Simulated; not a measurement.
# BCl₂H₃Si: single points with varied inputs, part 2 of 2

Gaussian basis; the settings change from run to run.

## (7) r2SCAN/x2c-TZVPPall

Contents of in.yaml:

```yaml
crystal:
  periodic: [false, false, false]
  atoms:
    - {symbol: Si, position_ang: [-0.091332, 0.859334, -0.236783]}
    - {symbol: B, position_ang: [0.169968, -1.076215, 0.277153]}
    - {symbol: Cl, position_ang: [-1.225959, -2.095901, 0.516284]}
    - {symbol: Cl, position_ang: [1.752880, -1.772393, 0.492387]}
    - {symbol: H, position_ang: [-0.845949, 0.917348, -1.517993]}
    - {symbol: H, position_ang: [-0.901632, 1.530105, 0.815667]}
    - {symbol: H, position_ang: [1.203423, 1.569722, -0.392516]}
basis:
  gaussian: {orbitals: x2c-TZVPPall}
hamiltonian: {xc: {name: r2SCAN}}
output: {forces: true}
```

On the command line:

```
$ dft run in.yaml --threads 4 --pin off --events-out ev --progress --plain --max-ram 10444MiB
```

Standard output (excerpt; [...] marks lines left out):

```text
Functional definition: r2SCAN
  name "r2SCAN"
  cite "Furness, Kaplan, Ning, Perdew & Sun, J. Phys. Chem. Lett. 11, 8208 (2020) doi:10.1021/acs.jpclett.0c02405"
  cite "Furness, Kaplan, Ning, Perdew & Sun, J. Phys. Chem. Lett. 11, 9248 (2020) doi:10.1021/acs.jpclett.0c03077"
  parent r2scan
[...]
1243 factors; their error is unknown
[...]
mean field -33742.15548246 eV, -1240.0013427260 hartree, gradient 1.7e-5 eV, S^2 0.000000; 0 other end points of the search recorded, 0 dependent functions left out
[...]
reference -33742.15549392 eV, -1240.0013431473 hartree; 28, 28 occupied and 171, 171 virtual orbitals, 1243 factors
Total energy: -33742.15549392 eV, -1240.0013431473 hartree
Relativity: scalar
Atom 0 at    -0.091332     0.859334    -0.236783 Å, force     0.019257    -0.000625     0.000545 eV/Å
Atom 1 at     0.169968    -1.076215     0.277153 Å, force    -0.017192     0.148602    -0.039072 eV/Å
Atom 2 at    -1.225959    -2.095901     0.516284 Å, force    -0.131441    -0.084305     0.019311 eV/Å
Atom 3 at     1.752880    -1.772393     0.492387 Å, force     0.146692    -0.059466     0.018502 eV/Å
Atom 4 at    -0.845949     0.917348    -1.517993 Å, force     0.010164     0.009261     0.032192 eV/Å
Atom 5 at    -0.901632     1.530105     0.815667 Å, force     0.011480    -0.007545    -0.031979 eV/Å
Atom 6 at     1.203423     1.569722    -0.392516 Å, force    -0.038960    -0.005920     0.000502 eV/Å
Dipole moment:     0.000090     0.068635    -0.017967 e Å
```

Wall time 3.4 s (4 threads of Arm Neoverse V1, shared host); peak memory 0.28 GiB.

Largest force 0.159 eV/Å, dipole 0.34 D.

## (8) wB97X-V/def2-SVP

Options: charge +1, multiplicity 2, atoms shaken by 0.03 Å, a grid of angular degree 11, a point charge of 2.00 e beside it, relativity set to none, the search for lower states set to off.

Contents of in.yaml:

```yaml
crystal:
  periodic: [false, false, false]
  atoms:
    - {symbol: Si, position_ang: [-0.068183, 0.926250, -0.205611]}
    - {symbol: B, position_ang: [0.145347, -1.108784, 0.239772]}
    - {symbol: Cl, position_ang: [-1.188699, -2.043521, 0.540667]}
    - {symbol: Cl, position_ang: [1.780193, -1.788714, 0.481882]}
    - {symbol: H, position_ang: [-0.822066, 0.902371, -1.486182]}
    - {symbol: H, position_ang: [-0.926353, 1.553101, 0.826245]}
    - {symbol: H, position_ang: [1.229236, 1.552109, -0.400111]}
basis:
  gaussian: {orbitals: def2-SVP, final_grid: {core_spheres: 5, valence_spheres: 4, degree: 11}, point_charges: [{charge: 2.00, position_ang: [4.405, -0.651, -0.230]}]}
total_charge: 1
magnetization: {spin_polarized: true, initial_magnetization: 1}
hamiltonian: {xc: {name: wB97X-V}, pseudopotentials: {relativity: none}}
scf: {lower_state_search: off}
```

The command is unchanged.

Standard output (excerpt; [...] marks lines left out):

```text
Functional definition: wB97X-V
  name "wB97X-V"
  cite "Mardirossian & Head-Gordon, Phys. Chem. Chem. Phys. 16, 9904 (2014) doi:10.1039/C3CP54374A"
  cite "Becke, J. Chem. Phys. 107, 8554 (1997) doi:10.1063/1.475007"
  cite "Vydrov & Van Voorhis, J. Chem. Phys. 133, 244103 (2010) doi:10.1063/1.3521275"
[...]
      + integral(e_c_pw_opposite_spin*poly(b97_u_opposite, cos0, cos1)) + vv10(b, c)
[...]
784 factors; integrals over basis functions are off by at most 1.2e-3 eV
242 factors; integrals over basis functions are off by at most 5.9e-6 eV
[...]
mean field -33618.14015842 eV, -1235.4438636279 hartree, gradient 7.5e-6 eV, S^2 0.754877; 0 other end points of the search recorded, 0 dependent functions left out
reference -33618.14015767 eV, -1235.4438636007 hartree; 28, 27 occupied and 55, 56 virtual orbitals, 784 factors
Total energy: -33618.14015767 eV, -1235.4438636007 hartree
Checks for a lower state left out: stability, starts, cluster_reference, orbital_swaps, neighbouring_geometries, increment
```

Wall time 2 s (4 threads of Arm Neoverse V1, shared host).

⟨S²⟩ 0.755.

## (9) revPBE0/def2-TZVP

Options: relativity set to none.

Contents of in.yaml:

```yaml
crystal:
  periodic: [false, false, false]
  atoms:
    - {symbol: Si, position_ang: [-0.091332, 0.859334, -0.236783]}
    - {symbol: B, position_ang: [0.169968, -1.076215, 0.277153]}
    - {symbol: Cl, position_ang: [-1.225959, -2.095901, 0.516284]}
    - {symbol: Cl, position_ang: [1.752880, -1.772393, 0.492387]}
    - {symbol: H, position_ang: [-0.845949, 0.917348, -1.517993]}
    - {symbol: H, position_ang: [-0.901632, 1.530105, 0.815667]}
    - {symbol: H, position_ang: [1.203423, 1.569722, -0.392516]}
basis:
  gaussian: {orbitals: def2-TZVP}
hamiltonian: {xc: {name: revPBE0}, pseudopotentials: {relativity: none}}
```

Same command.

Standard output:

```text
Functional definition: revPBE0
  name "revPBE0"
  cite "Zhang & Yang, Phys. Rev. Lett. 80, 890 (1998) doi:10.1103/PhysRevLett.80.890"
  cite "Adamo & Barone, J. Chem. Phys. 110, 6158 (1999) doi:10.1063/1.478522"
  cite "Perdew, Burke & Ernzerhof, Phys. Rev. Lett. 77, 3865 (1996) doi:10.1103/PhysRevLett.77.3865"
  parameter a = 0.25
  parameter kappa = 1.245
  parameter beta = 0.06672455060314922
  exchange = (1 - a)*pbe_x(kappa = kappa, mu = beta*pi^2/3) + a*exact_x
  correlation = pbe_c(beta = beta)
1105 factors; their error is unknown
mean field evaluation 1: about -33644.5422 eV, gradient 1.6e1 eV
mean field evaluation 2: about -33644.6171 eV, gradient 1.6e1 eV
mean field evaluation 4: about -33645.2784 eV, gradient 8.4e-1 eV
mean field evaluation 8: about -33645.3889 eV, gradient 1.4e-2 eV
mean field -33645.38888246 eV, -1236.4452357666 hartree, gradient 4.1e-5 eV, S^2 0.000000; 0 other end points of the search recorded, 0 dependent functions left out
reference -33645.38892258 eV, -1236.4452372411 hartree; 28, 28 occupied and 132, 132 virtual orbitals, 1105 factors
Total energy: -33645.38892258 eV, -1236.4452372411 hartree
```

Wall time 1.5 s (4 threads of Arm Neoverse V1, shared host); peak memory 0.36 GiB.

## (10) B3LYP/def2-TZVP

Options: atoms shaken by 0.03 Å, D4 dispersion, relativity set to none.

Contents of in.yaml:

```yaml
crystal:
  periodic: [false, false, false]
  atoms:
    - {symbol: Si, position_ang: [-0.083943, 0.863342, -0.255730]}
    - {symbol: B, position_ang: [0.140411, -1.097916, 0.248621]}
    - {symbol: Cl, position_ang: [-1.260410, -2.085393, 0.480987]}
    - {symbol: Cl, position_ang: [1.746344, -1.776158, 0.510479]}
    - {symbol: H, position_ang: [-0.860348, 0.945194, -1.563080]}
    - {symbol: H, position_ang: [-0.893150, 1.516997, 0.843250]}
    - {symbol: H, position_ang: [1.195213, 1.558381, -0.416268]}
basis:
  gaussian: {orbitals: def2-TZVP}
hamiltonian: {xc: {name: B3LYP}, dispersion: d4, pseudopotentials: {relativity: none}}
output: {forces: true}
```

Launched as before.

Standard output (excerpt; [...] marks lines left out):

```text
Functional definition: B3LYP
  name "B3LYP"
  cite "Stephens, Devlin, Chabalowski & Frisch, J. Phys. Chem. 98, 11623 (1994) doi:10.1021/j100096a001"
  cite "Becke, Phys. Rev. A 38, 3098 (1988) doi:10.1103/PhysRevA.38.3098"
  cite "Lee, Yang & Parr, Phys. Rev. B 37, 785 (1988) doi:10.1103/PhysRevB.37.785"
  cite "Vosko, Wilk & Nusair, Can. J. Phys. 58, 1200 (1980) doi:10.1139/p80-159"
[...]
1088 factors; their error is unknown
[...]
mean field -33652.57891703 eV, -1236.7094646637 hartree, gradient 5.7e-5 eV, S^2 0.000000; 0 other end points of the search recorded, 0 dependent functions left out
[...]
reference -33652.57919789 eV, -1236.7094749850 hartree; 28, 28 occupied and 132, 132 virtual orbitals, 1088 factors
Total energy: -33652.88434310 eV, -1236.7206888647 hartree
Atom 0 at    -0.083943     0.863342    -0.255730 Å, force    -0.816753    -0.163507    -0.136880 eV/Å
Atom 1 at     0.140411    -1.097916     0.248621 Å, force     0.537098     0.550398    -0.047756 eV/Å
Atom 2 at    -1.260410    -2.085393     0.480987 Å, force    -0.318393    -0.327106     0.046922 eV/Å
Atom 3 at     1.746344    -1.776158     0.510479 Å, force    -0.192993    -0.023561    -0.033075 eV/Å
Atom 4 at    -0.860348     0.945194    -1.563080 Å, force     0.290563    -0.003694     0.567102 eV/Å
Atom 5 at    -0.893150     1.516997     0.843250 Å, force     0.253752    -0.157807    -0.393390 eV/Å
Atom 6 at     1.195213     1.558381    -0.416268 Å, force     0.246726     0.125276    -0.002923 eV/Å
Dipole moment:    -0.016745     0.067101    -0.020748 e Å
```

It took 2 s on 4 threads of Arm Neoverse V1, shared host; peak memory 0.37 GiB.

Largest force 0.844 eV/Å, dipole 0.35 D.

## (11) All runs side by side

| level | charge | multiplicity | geometry | functions | energy (eV) | time |
| --- | --- | --- | --- | --- | --- | --- |
| wB97X/aug-pcseg-2 | 0 | 1 | relaxed | 265 | -33651.360 | 6 s |
| SVWN5/def2-TZVP | 1 | 2 | scaled | 160 | -33519.505 | 7 s |
| revPBE0/def2-mTZVPP | 0 | 3 | relaxed | 115 | -33641.427 | 6.5 s |
| revPBE/cc-pVTZ | 0 | 1 | relaxed | 174 | -33645.418 | 1.4 s |
| B2PLYP/def2-mTZVP | 0 | 1 | relaxed | 94 | -33637.909 | 9.5 s |
| r2SCAN/x2c-TZVPPall | 0 | 1 | relaxed | 199 | -33742.155 | 3.4 s |
| wB97X-V/def2-SVP | 1 | 2 | shaken, point charge | 83 | -33618.140 | 2 s |
| revPBE0/def2-TZVP | 0 | 1 | relaxed | 160 | -33645.389 | 1.5 s |
| B3LYP/def2-TZVP | 0 | 1 | shaken | 160 | -33652.884 | 2 s |

## (12) Results

What follows sums up all 2 parts.

| quantity | value |
| --- | --- |
| runs | 9 |
| quickest | revPBE/cc-pVTZ, 1.4 s |
| slowest | B2PLYP/def2-mTZVP, 9.5 s |
| spread of total energies, same state and geometry | 104.2 eV |
| dipole, same state and geometry | 0.26 to 0.54 D |

**Reading.** B2PLYP/def2-mTZVP took 7 times as long as revPBE/cc-pVTZ. The jobs differ in tasks and options as well as level. The totals spread over 104 eV; they can't be compared across methods or bases. Some of these runs are scalar-relativistic and others not, which shifts the totals of all-electron atoms past neon by eV; core potentials, where a basis has them, take the core out of the total altogether. At the PBE0-D4/def2-TZVP geometry and in the same state, runs without warnings or point charges leave forces up to 0.50 eV/Å (revPBE/cc-pVTZ), against 0.8 eV/Å where the atoms were moved.
